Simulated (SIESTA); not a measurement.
NbTe2 in SIESTA: convergence with EnergyShift

Input of the first run (EnergyShift 0.05); the others differ in this setting and in those tied to it:

NbTe2.fdf

```
SystemName                      NbTe2
SystemLabel                     NbTe2
NumberOfSpecies                 2
NumberOfAtoms                   3
%block ChemicalSpeciesLabel
  1  52 Te
  2  41 Nb
%endblock ChemicalSpeciesLabel

LatticeConstant                 1.0 Ang
%block LatticeVectors
     3.7204640793     0.0000000000     0.0000000000
    -1.8602320396     3.2220164065     0.0000000000
     0.0000000000     0.0000000000     7.1482664684
%endblock LatticeVectors
AtomicCoordinatesFormat         Fractional
%block AtomicCoordinatesAndAtomicSpecies
     0.3342870000     0.6766620000     0.2511570000  1  Te
     0.6759410000     0.3433960000     0.7412000000  1  Te
     0.0065970000     0.0032740000    -0.0000560000  2  Nb
%endblock AtomicCoordinatesAndAtomicSpecies

%block kgrid.MonkhorstPack
    6   0   0  0.0
    0   6   0  0.0
    0   0   3  0.0
%endblock kgrid.MonkhorstPack
XC.Functional                   LDA
XC.Authors                      PW92
PAO.BasisSize                   DZP
PAO.EnergyShift                 0.05 Ry
Mesh.Cutoff                     800 Ry
OccupationFunction              FD
ElectronicTemperature           0.05 eV
MaxSCFIterations                120
SCF.MustConverge                false
SCF.Mixer.Method                Pulay
SCF.Mixer.Weight                0.25
SCF.Mixer.History               8
SCF.DM.Tolerance                5.0e-05
SCF.H.Tolerance                 1.0e-03 eV
WriteForces                     true
Charge.Mulliken                 end
```

Potentials or basis: PseudoDojo 0.4 standard (LDA files), DZP (energy shift 0.05 Ry).

Launch:

```sh
$ siesta < NbTe2.fdf > NbTe2.out 2>&1
```

The cell isn't the ideal one: atoms moved at random, drawn with an rms of 0.05 Å.

The cell comes from a database or a generator and needn't be the stable form of this composition.

Hardware: 1 thread of Arm Neoverse V2, with other jobs on the host.

The values tried are 0.05, 0.03, 0.02, 0.01, 0.005, 0.003, 0.002, 0.001, loosest first. From which on does the largest force stay within 0.005 eV/Å of the tightest run that finished?

From 0.003 on.

```
EnergyShift  energy less the tightest run, at zero smearing (meV/atom)  pressure (GPa)  largest force (eV/Å)  SCF cycles  CPU time (s)  peak memory (GiB)
       0.05                                                    4612.61          -19.40                 0.474          12            14               0.25
       0.03                                                    2489.45          -10.07                 0.487          11            18               0.28
       0.02                                                    1578.05           -7.27                 0.480          12            23                0.3
       0.01                                                     730.09           -5.29                 0.478          12            32               0.35
      0.005                                                     319.18           -4.59                 0.481          13            47                0.4
      0.003                                                     154.94           -3.88                 0.493          13            60               0.44
      0.002                                                      75.23           -3.45                 0.497          11            65               0.47
      0.001                                                       0.00           -3.15                 0.497          11            83               0.51
```

Not settled before the last step: the energy (to 1 meV/atom), the pressure (to 0.1 GPa). The tightest run that finished is the yardstick and may itself not be fully converged.

Caveat, for the tightest run too: semicore shells carry a single zeta, which can move pressures by several GPa and volumes by a few percent; the basis of atomic orbitals isn't converged, which shifts pressures, moduli and gaps. Spin-orbit coupling is left out, which matters for the levels of Te.
